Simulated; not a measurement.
# C2H7FOSi: a spread of methods and bases

Aim: run C2H7FOSi under a spread of inputs, and see what each costs and gives.

Computed with an electronic-structure code, Gaussian basis. Level: the settings change from run to run.

## (1) The molecule

The geometry comes from an earlier relaxation with PBE0-D4 in a triple-zeta def2 set; it is a stationary point, not always the lowest conformer.

SMILES `C[SiH2]OCF`, 12 atoms, charge 0, spin multiplicity 1.

Atoms are counted from 1 here; the program's logs count them from 0.

Bond lengths: C1–Si2 1.856 Å, C1–H6 1.092 Å, C1–H7 1.094 Å, C1–H8 1.092 Å, Si2–O3 1.665 Å, Si2–H9 1.491 Å, Si2–H10 1.483 Å, O3–C4 1.366 Å, C4–F5 1.383 Å, C4–H11 1.098 Å, C4–H12 1.093 Å. Angles: Si2–C1–H6 110.8°, Si2–C1–H7 110.3°, Si2–C1–H8 110.6°, H6–C1–H7 108.2°, H6–C1–H8 108.3°, H7–C1–H8 108.5°, C1–Si2–O3 112.1°, C1–Si2–H9 110.7°, C1–Si2–H10 111.3°, O3–Si2–H9 107.6°, O3–Si2–H10 104.8°, H9–Si2–H10 110.0°, Si2–O3–C4 124.0°, O3–C4–F5 110.6°, O3–C4–H11 112.1°, O3–C4–H12 109.0°, F5–C4–H11 106.3°, F5–C4–H12 107.3° and more.

As a file:

```mol
C2H7FOSi
  3D, bonds by distance, orders not assigned

 12 11  0  0  0  0  0  0  0  0999 V2000
   -1.2812    0.4794    1.1796 C   0  0
    0.3689   -0.3202    0.8954 Si  0  0
    1.1527    0.3129   -0.4307 O   0  0
    0.9267   -0.0919   -1.7154 C   0  0
   -0.3541    0.2449   -2.1143 F   0  0
   -1.1710    1.5578    1.3138 H   0  0
   -1.7522    0.0700    2.0776 H   0  0
   -1.9446    0.3055    0.3300 H   0  0
    0.2136   -1.7864    0.6708 H   0  0
    1.2892   -0.0751    2.0321 H   0  0
    1.0083   -1.1808   -1.8258 H   0  0
    1.6208    0.4288   -2.3792 H   0  0
  1  2  8  0
  2  3  8  0
  3  4  8  0
  4  5  8  0
  1  6  8  0
  1  7  8  0
  1  8  8  0
  2  9  8  0
  2 10  8  0
  4 11  8  0
  4 12  8  0
M  END
```

## (2) B2PLYP/6-31G*

This run has charge +1, multiplicity 2, atoms shaken by 0.15 Å, density fitting with def2-universal-jkfit, finite nuclei, high accuracy.

File in.yaml:

```yaml
crystal:
  periodic: [false, false, false]
  atoms:
    - {symbol: C, position_ang: [-1.102848, 0.611336, 1.049243]}
    - {symbol: Si, position_ang: [0.261836, -0.066522, 0.817225]}
    - {symbol: O, position_ang: [1.023448, 0.216949, -0.588961]}
    - {symbol: C, position_ang: [1.149839, -0.112359, -1.548358]}
    - {symbol: F, position_ang: [-0.680256, 0.346154, -2.031350]}
    - {symbol: H, position_ang: [-1.154565, 1.458950, 1.087209]}
    - {symbol: H, position_ang: [-1.869512, 0.157757, 2.228432]}
    - {symbol: H, position_ang: [-2.036444, 0.155895, 0.530226]}
    - {symbol: H, position_ang: [0.418903, -1.662418, 0.717241]}
    - {symbol: H, position_ang: [1.183371, -0.209174, 1.966871]}
    - {symbol: H, position_ang: [1.308075, -0.958786, -2.079998]}
    - {symbol: H, position_ang: [1.582478, 0.555175, -2.469379]}
basis:
  gaussian: {orbitals: "6-31G*", fitting: {mean_field: def2-universal-jkfit}, nuclear_model: gaussian}
total_charge: 1
magnetization: {spin_polarized: true, initial_magnetization: 1}
hamiltonian: {xc: {name: B2PLYP}}
accuracy: high
output: {forces: true}
```

Launch:

```bash
$ dft run in.yaml --threads 4 --pin off --events-out ev --progress --plain --max-ram 10444MiB
```

The log of the run (excerpt; [...] marks lines left out):

```text
Functional definition: B2PLYP
  name "B2PLYP"
  cite "Grimme, J. Chem. Phys. 124, 034108 (2006) doi:10.1063/1.2148954"
  cite "Becke, Phys. Rev. A 38, 3098 (1988) doi:10.1103/PhysRevA.38.3098"
  cite "Lee, Yang & Parr, Phys. Rev. B 37, 785 (1988) doi:10.1103/PhysRevB.37.785"
[...]
558 factors; integrals over basis functions are off by at most 9.2e-2 eV
[...]
mean field -14792.12549640 eV, -543.6005855301 hartree, gradient 3.0e-8 eV, S^2 0.753689; 4 other end points of the search recorded, 0 dependent functions left out
9 core orbitals not correlated: weight in the atoms' cores, before any rotation towards them, 1.000 or more for the frozen orbitals, at most 0.000 for the correlated occupied ones
reference -14792.12552132 eV, -543.6005864456 hartree; 16, 15 occupied and 68, 69 virtual orbitals, 558 factors
second order -20.78424673 eV of doubles, -0.00000000 eV of singles
[...]
Total energy: -14797.73726794 eV, -543.8068143300 hartree
Atom 0 at    -1.102848     0.611336     1.049243 Å, force   -14.228046   -13.879688     3.040600 eV/Å
Atom 1 at     0.261836    -0.066522     0.817225 Å, force     9.110498   -10.662927     4.498471 eV/Å
Atom 2 at     1.023448     0.216949    -0.588961 Å, force    -1.738368    11.239875    27.837639 eV/Å
Atom 3 at     1.149839    -0.112359    -1.548358 Å, force     6.557657    -5.368031   -32.484363 eV/Å
Atom 4 at    -0.680256     0.346154    -2.031350 Å, force    -0.859470     0.070956    -1.262114 eV/Å
Atom 5 at    -1.154565     1.458950     1.087209 Å, force    -1.498176    17.602358     0.832442 eV/Å
Atom 6 at    -1.869512     0.157757     2.228432 Å, force     3.221628     1.307419    -2.776307 eV/Å
Atom 7 at    -2.036444     0.155895     0.530226 Å, force     1.760728     1.160283    -0.291792 eV/Å
Atom 8 at     0.418903    -1.662418     0.717241 Å, force    -1.086556     1.432285    -0.494850 eV/Å
Atom 9 at     1.183371    -0.209174     1.966871 Å, force     0.607738     1.406537    -0.347657 eV/Å
Atom 10 at     1.308075    -0.958786    -2.079998 Å, force    -0.608800    -4.894776    -0.147283 eV/Å
Atom 11 at     1.582478     0.555175    -2.469379 Å, force    -1.238833     0.585709     1.595211 eV/Å
Dipole moment:     0.143220     0.049942    -0.254821 e Å
```

Wall time 20 s (4 threads of Intel Xeon Platinum 8175M at 2.50GHz, shared host); peak memory 0.36 GiB.

Largest force 33.572 eV/Å, ⟨S²⟩ 0.754.

## (3) r2SCAN50/def2-mTZVP

This run has multiplicity 3.

File in.yaml:

```yaml
crystal:
  periodic: [false, false, false]
  atoms:
    - {symbol: C, position_ang: [-1.281233, 0.479385, 1.179615]}
    - {symbol: Si, position_ang: [0.368913, -0.320208, 0.895422]}
    - {symbol: O, position_ang: [1.152659, 0.312876, -0.430723]}
    - {symbol: C, position_ang: [0.926680, -0.091914, -1.715425]}
    - {symbol: F, position_ang: [-0.354068, 0.244864, -2.114275]}
    - {symbol: H, position_ang: [-1.170994, 1.557847, 1.313761]}
    - {symbol: H, position_ang: [-1.752246, 0.070002, 2.077620]}
    - {symbol: H, position_ang: [-1.944593, 0.305482, 0.330015]}
    - {symbol: H, position_ang: [0.213552, -1.786354, 0.670783]}
    - {symbol: H, position_ang: [1.289200, -0.075084, 2.032115]}
    - {symbol: H, position_ang: [1.008317, -1.180824, -1.825780]}
    - {symbol: H, position_ang: [1.620814, 0.428831, -2.379229]}
basis:
  gaussian: {orbitals: def2-mTZVP}
magnetization: {spin_polarized: true, initial_magnetization: 2}
hamiltonian: {xc: {name: r2SCAN50}}
output: {forces: true}
```

Launched as before.

The log of the run (excerpt; [...] marks lines left out):

```text
Functional definition: r2SCAN50
  name "r2SCAN50"
  cite "Bursch, Neugebauer, Ehlert & Grimme, J. Chem. Phys. 156, 134105 (2022) doi:10.1063/5.0086040"
  cite "Furness, Kaplan, Ning, Perdew & Sun, J. Phys. Chem. Lett. 11, 8208 (2020) doi:10.1021/acs.jpclett.0c02405"
  cite "Furness, Kaplan, Ning, Perdew & Sun, J. Phys. Chem. Lett. 11, 9248 (2020) doi:10.1021/acs.jpclett.0c03077"
  parent r2scan
[...]
1146 factors; integrals over basis functions are off by at most 1.1e-3 eV
[...]
mean field -14819.35784595 eV, -544.6013559170 hartree, gradient 8.8e-6 eV, S^2 2.015737; 6 other end points of the search recorded, 0 dependent functions left out
[...]
reference -14819.35785520 eV, -544.6013562570 hartree; 26, 24 occupied and 98, 100 virtual orbitals, 1146 factors
Total energy: -14819.35785520 eV, -544.6013562570 hartree
[...]
Atom 2 at     1.152659     0.312876    -0.430723 Å, force    -0.024133     0.799323    -0.782648 eV/Å
Atom 3 at     0.926680    -0.091914    -1.715425 Å, force    -0.246606    -0.056988    -1.783227 eV/Å
Atom 4 at    -0.354068     0.244864    -2.114275 Å, force     0.667187    -0.126086     0.480401 eV/Å
Atom 5 at    -1.170994     1.557847     1.313761 Å, force     0.382769    -0.263703    -0.171297 eV/Å
Atom 6 at    -1.752246     0.070002     2.077620 Å, force     0.677997    -0.065953    -0.452663 eV/Å
Atom 7 at    -1.944593     0.305482     0.330015 Å, force     0.447461    -0.083262    -0.060667 eV/Å
Atom 8 at     0.213552    -1.786354     0.670783 Å, force    -0.380612     0.159945    -0.677024 eV/Å
Atom 9 at     1.289200    -0.075084     2.032115 Å, force     0.010498     0.695765    -0.311419 eV/Å
Atom 10 at     1.008317    -1.180824    -1.825780 Å, force     0.083207     0.466191     0.275197 eV/Å
Atom 11 at     1.620814     0.428831    -2.379229 Å, force    -0.311849    -0.197182     0.304099 eV/Å
Dipole moment:    -0.240473     0.224357    -0.364785 e Å
```

Run time: 17 s. Hardware: 4 threads of Intel Xeon Platinum 8175M at 2.50GHz, shared host; peak memory 0.5 GiB.

Largest force 4.732 eV/Å, dipole 2.36 D, ⟨S²⟩ 2.016.

## (4) PBE/6-31++G**

Set apart from the defaults: D3(BJ) with three-body dispersion, high accuracy.

in.yaml: that of step 3 with these lines changed.

```diff
@@ -16,5 +16,5 @@
 basis:
-  gaussian: {orbitals: def2-mTZVP}
-magnetization: {spin_polarized: true, initial_magnetization: 2}
-hamiltonian: {xc: {name: r2SCAN50}}
+  gaussian: {orbitals: "6-31++G**"}
+hamiltonian: {xc: {name: PBE}, dispersion: d3bjatm}
+accuracy: high
 output: {forces: true}
```

The command is unchanged.

The log of the run (excerpt; [...] marks lines left out):

```text
Functional definition: PBE
  name "PBE"
  cite "Perdew, Burke & Ernzerhof, Phys. Rev. Lett. 77, 3865 (1996) doi:10.1103/PhysRevLett.77.3865"
  parent pbe
[...]
3092 factors; integrals over basis functions are off by at most 3.8e-9 eV
[...]
mean field -14818.72812298 eV, -544.5782140248 hartree, gradient 1.7e-8 eV, S^2 0.000000; 0 other end points of the search recorded, 0 dependent functions left out
[...]
reference -14818.72813079 eV, -544.5782143118 hartree; 25, 25 occupied and 116, 116 virtual orbitals, 3092 factors
Total energy: -14818.94866308 eV, -544.5863187239 hartree
Atom 0 at    -1.281233     0.479385     1.179615 Å, force    -0.033739     0.008286     0.016374 eV/Å
Atom 1 at     0.368913    -0.320208     0.895422 Å, force    -0.272723    -0.382124     0.687884 eV/Å
Atom 2 at     1.152659     0.312876    -0.430723 Å, force     0.708708     0.624788    -0.106796 eV/Å
Atom 3 at     0.926680    -0.091914    -1.715425 Å, force     0.563086    -0.247799    -0.118981 eV/Å
Atom 4 at    -0.354068     0.244864    -2.114275 Å, force    -1.025829     0.242016    -0.387326 eV/Å
Atom 5 at    -1.170994     1.557847     1.313761 Å, force     0.020761     0.323346     0.039289 eV/Å
Atom 6 at    -1.752246     0.070002     2.077620 Å, force    -0.153116    -0.114835     0.271493 eV/Å
Atom 7 at    -1.944593     0.305482     0.330015 Å, force    -0.206289    -0.042958    -0.251245 eV/Å
Atom 8 at     0.213552    -1.786354     0.670783 Å, force    -0.022195    -0.233543    -0.039740 eV/Å
Atom 9 at     1.289200    -0.075084     2.032115 Å, force     0.145115     0.038099     0.162821 eV/Å
Atom 10 at     1.008317    -1.180824    -1.825780 Å, force     0.028556    -0.391989    -0.052717 eV/Å
Atom 11 at     1.620814     0.428831    -2.379229 Å, force     0.247664     0.176713    -0.221056 eV/Å
Dipole moment:     0.032577    -0.136256     0.106073 e Å
```

Wall time 7.5 s (4 threads of Intel Xeon Platinum 8175M at 2.50GHz, shared host); peak memory 0.56 GiB.

Largest force 1.123 eV/Å, dipole 0.84 D.

## (5) CCSD/STO-3G

in.yaml: that of step 4 with these lines changed.

```diff
@@ -16,5 +16,4 @@
 basis:
-  gaussian: {orbitals: "6-31++G**"}
-hamiltonian: {xc: {name: PBE}, dispersion: d3bjatm}
-accuracy: high
-output: {forces: true}
+  gaussian: {orbitals: STO-3G}
+hamiltonian: {xc: {name: HF}}
+correlation: {method: ccsd}
```

The command is unchanged.

The log of the run (excerpt; [...] marks lines left out):

```text
Functional definition: HF
  name "HF"
  cite "Fock, Z. Phys. 61, 126 (1930) doi:10.1007/BF01340294"
  parent pbe
[...]
485 factors; integrals over basis functions are off by at most 3.1e-5 eV
[...]
mean field -14596.25820821 eV, -536.4025954527 hartree, gradient 1.4e-6 eV, S^2 0.000000; 0 other end points of the search recorded, 0 dependent functions left out
9 core orbitals not correlated: weight in the atoms' cores, before any rotation towards them, 1.000 or more for the frozen orbitals, at most 0.000 for the correlated occupied ones
reference -14596.25820821 eV, -536.4025954527 hartree; 16, 16 occupied and 11, 11 virtual orbitals, 485 factors
second order -5.16887300 eV of doubles, -0.00000000 eV of singles
cycle   1  -6.21409846 eV  change    -1.0e0 eV  update   8.6e-2
[...]
cycle   8  -6.78740503 eV  change    2.0e-5 eV  update   2.3e-5
Total energy: -14603.04561324 eV, -536.6520279869 hartree
```

It took 0.3 s on 4 threads of Intel Xeon Platinum 8175M at 2.50GHz, shared host.

T1 0.008.

## (6) revPBE/6-31G

Options: D4 dispersion.

in.yaml: that of step 5 with these lines changed.

```diff
@@ -16,4 +16,3 @@
 basis:
-  gaussian: {orbitals: STO-3G}
-hamiltonian: {xc: {name: HF}}
-correlation: {method: ccsd}
+  gaussian: {orbitals: 6-31G}
+hamiltonian: {xc: {name: revPBE}, dispersion: d4}
```

Launched as before.

The log of the run:

```text
Functional definition: revPBE
  name "revPBE"
  cite "Zhang & Yang, Phys. Rev. Lett. 80, 890 (1998) doi:10.1103/PhysRevLett.80.890"
  cite "Perdew, Burke & Ernzerhof, Phys. Rev. Lett. 77, 3865 (1996) doi:10.1103/PhysRevLett.77.3865"
  parameter kappa = 1.245
  parameter beta = 0.06672455060314922
  exchange = pbe_x(kappa = kappa, mu = beta*pi^2/3)
  correlation = pbe_c(beta = beta)
769 factors; integrals over basis functions are off by at most 2.0e-4 eV
mean field evaluation 1: about -14814.4366 eV, gradient 6.4e1 eV
mean field evaluation 2: about -14796.3813 eV, gradient 1.1e2 eV
mean field evaluation 4: about -14822.9577 eV, gradient 6.7e0 eV
mean field evaluation 8: about -14823.0276 eV, gradient 7.8e-1 eV
mean field evaluation 16: about -14823.0289 eV, gradient 9.5e-5 eV
mean field -14823.02885552 eV, -544.7362630305 hartree, gradient 1.7e-5 eV, S^2 0.000000; 0 other end points of the search recorded, 0 dependent functions left out
reference -14823.02889200 eV, -544.7362643711 hartree; 25, 25 occupied and 38, 38 virtual orbitals, 769 factors
Total energy: -14823.72633681 eV, -544.7618949953 hartree
```

Wall time 0.7 s (4 threads of Intel Xeon Platinum 8175M at 2.50GHz, shared host).

## (7) B3LYP/def2-TZVP

Options: unrestricted orbitals, atoms shaken by 0.08 Å, high accuracy.

File in.yaml:

```yaml
crystal:
  periodic: [false, false, false]
  atoms:
    - {symbol: C, position_ang: [-1.295358, 0.376997, 1.326679]}
    - {symbol: Si, position_ang: [0.450132, -0.515767, 0.802925]}
    - {symbol: O, position_ang: [1.069361, 0.211698, -0.309653]}
    - {symbol: C, position_ang: [1.014868, 0.048734, -1.813038]}
    - {symbol: F, position_ang: [-0.213197, 0.095315, -2.072606]}
    - {symbol: H, position_ang: [-1.082653, 1.350038, 1.382457]}
    - {symbol: H, position_ang: [-1.859621, 0.051713, 2.075909]}
    - {symbol: H, position_ang: [-1.900984, 0.260196, 0.215954]}
    - {symbol: H, position_ang: [0.153073, -1.799039, 0.611658]}
    - {symbol: H, position_ang: [1.317233, -0.084960, 2.007556]}
    - {symbol: H, position_ang: [0.930571, -1.162698, -1.767725]}
    - {symbol: H, position_ang: [1.649973, 0.387433, -2.407834]}
basis:
  gaussian: {orbitals: def2-TZVP}
magnetization: {spin_polarized: true, initial_magnetization: 0}
hamiltonian: {xc: {name: B3LYP}}
accuracy: high
output: {forces: true}
```

Same command.

The log of the run (excerpt; [...] marks lines left out):

```text
Functional definition: B3LYP
  name "B3LYP"
  cite "Stephens, Devlin, Chabalowski & Frisch, J. Phys. Chem. 98, 11623 (1994) doi:10.1021/j100096a001"
  cite "Becke, Phys. Rev. A 38, 3098 (1988) doi:10.1103/PhysRevA.38.3098"
  cite "Lee, Yang & Parr, Phys. Rev. B 37, 785 (1988) doi:10.1103/PhysRevB.37.785"
  cite "Vosko, Wilk & Nusair, Can. J. Phys. 58, 1200 (1980) doi:10.1139/p80-159"
[...]
3822 factors; integrals over basis functions are off by at most 1.7e-8 eV
[...]
mean field -14830.26284318 eV, -545.0021071738 hartree, gradient 2.2e-8 eV, S^2 0.000000; 0 other end points of the search recorded, 0 dependent functions left out
[...]
reference -14830.26289020 eV, -545.0021089018 hartree; 25, 25 occupied and 178, 178 virtual orbitals, 3822 factors
Total energy: -14830.26289020 eV, -545.0021089018 hartree
[...]
Atom 2 at     1.069361     0.211698    -0.309653 Å, force     4.949908     5.356206    -9.259867 eV/Å
Atom 3 at     1.014868     0.048734    -1.813038 Å, force    -3.608423   -10.856860    10.124761 eV/Å
Atom 4 at    -0.213197     0.095315    -2.072606 Å, force    -6.220866     3.430296    -2.759322 eV/Å
Atom 5 at    -1.082653     1.350038     1.382457 Å, force     0.745633     3.954865     0.430003 eV/Å
Atom 6 at    -1.859621     0.051713     2.075909 Å, force    -2.293751    -1.600388     3.058376 eV/Å
Atom 7 at    -1.900984     0.260196     0.215954 Å, force     1.143639     0.298715     3.086089 eV/Å
Atom 8 at     0.153073    -1.799039     0.611658 Å, force    -0.381351    -3.829583    -0.644070 eV/Å
Atom 9 at     1.317233    -0.084960     2.007556 Å, force    -0.219252    -0.939523    -0.572145 eV/Å
Atom 10 at     0.930571    -1.162698    -1.767725 Å, force     2.844123     1.754281    -0.791380 eV/Å
Atom 11 at     1.649973     0.387433    -2.407834 Å, force     5.634729     4.186876    -4.469820 eV/Å
Dipole moment:     0.260053    -0.084556    -0.499590 e Å
```

Run time: 19 s. Hardware: 4 threads of Intel Xeon Platinum 8175M at 2.50GHz, shared host; peak memory 1.5 GiB.

Largest force 15.278 eV/Å, dipole 2.74 D, ⟨S²⟩ 0.000.

## (8) SPW92/cc-pVTZ-DK

Options: atoms shaken by 0.15 Å.

File in.yaml:

```yaml
crystal:
  periodic: [false, false, false]
  atoms:
    - {symbol: C, position_ang: [-1.367147, 0.342005, 1.311638]}
    - {symbol: Si, position_ang: [0.246398, -0.192284, 1.060787]}
    - {symbol: O, position_ang: [0.951140, 0.683391, -0.427545]}
    - {symbol: C, position_ang: [0.961593, 0.013769, -1.644626]}
    - {symbol: F, position_ang: [-0.405981, 0.215361, -2.230875]}
    - {symbol: H, position_ang: [-1.360561, 1.527807, 1.500951]}
    - {symbol: H, position_ang: [-1.810301, 0.093396, 1.969809]}
    - {symbol: H, position_ang: [-1.961450, 0.263170, 0.107778]}
    - {symbol: H, position_ang: [0.102114, -1.882336, 0.545420]}
    - {symbol: H, position_ang: [1.480835, -0.250609, 1.684815]}
    - {symbol: H, position_ang: [0.880975, -1.026708, -2.038224]}
    - {symbol: H, position_ang: [1.580097, 0.414880, -2.361581]}
basis:
  gaussian: {orbitals: cc-pVTZ-DK}
hamiltonian: {xc: {name: SPW92}}
output: {forces: true}
```

Launched as before.

The log of the run (excerpt; [...] marks lines left out):

```text
Functional definition: SPW92
  name "SPW92"
  cite "Dirac, Proc. Camb. Phil. Soc. 26, 376 (1930) doi:10.1017/S0305004100016108"
  cite "Slater, Phys. Rev. 81, 385 (1951) doi:10.1103/PhysRev.81.385"
  cite "Perdew & Wang, Phys. Rev. B 45, 13244 (1992) doi:10.1103/PhysRevB.45.13244"
[...]
1332 factors; their error is unknown
[...]
mean field -14765.05176911 eV, -542.6056444034 hartree, gradient 2.4e-5 eV, S^2 0.000000; 0 other end points of the search recorded, 0 dependent functions left out
[...]
reference -14765.05180791 eV, -542.6056458289 hartree; 25, 25 occupied and 227, 227 virtual orbitals, 1332 factors
Total energy: -14765.05180791 eV, -542.6056458289 hartree
Relativity: scalar
Atom 0 at    -1.367147     0.342005     1.311638 Å, force     6.553089    10.144002   -17.089283 eV/Å
Atom 1 at     0.246398    -0.192284     1.060787 Å, force     1.778526    -3.186018    -5.726935 eV/Å
Atom 2 at     0.951140     0.683391    -0.427545 Å, force    -0.362394    -3.111599     0.074391 eV/Å
Atom 3 at     0.961593     0.013769    -1.644626 Å, force    -4.316254     0.354699     0.750123 eV/Å
Atom 4 at    -0.405981     0.215361    -2.230875 Å, force     0.591998     0.594561     0.317355 eV/Å
Atom 5 at    -1.360561     1.527807     1.500951 Å, force     0.125364    -1.952108    -0.629965 eV/Å
Atom 6 at    -1.810301     0.093396     1.969809 Å, force   -10.782171    -6.678061    15.051038 eV/Å
Atom 7 at    -1.961450     0.263170     0.107778 Å, force     1.763175    -0.004081     3.659378 eV/Å
Atom 8 at     0.102114    -1.882336     0.545420 Å, force     0.193487     2.276010     0.675321 eV/Å
Atom 9 at     1.480835    -0.250609     1.684815 Å, force     1.612856     0.397148     2.006410 eV/Å
Atom 10 at     0.880975    -1.026708    -2.038224 Å, force     0.861970    -0.907274     2.268857 eV/Å
Atom 11 at     1.580097     0.414880    -2.361581 Å, force     1.980355     2.072722    -1.356689 eV/Å
Dipole moment:    -0.051134     0.005993     0.514173 e Å
```

Run time: 2 s. Hardware: 4 threads of Intel Xeon Platinum 8175M at 2.50GHz, shared host; peak memory 0.33 GiB.

Largest force 20.926 eV/Å, dipole 2.48 D.

(Part 1 of 2 ends here.)
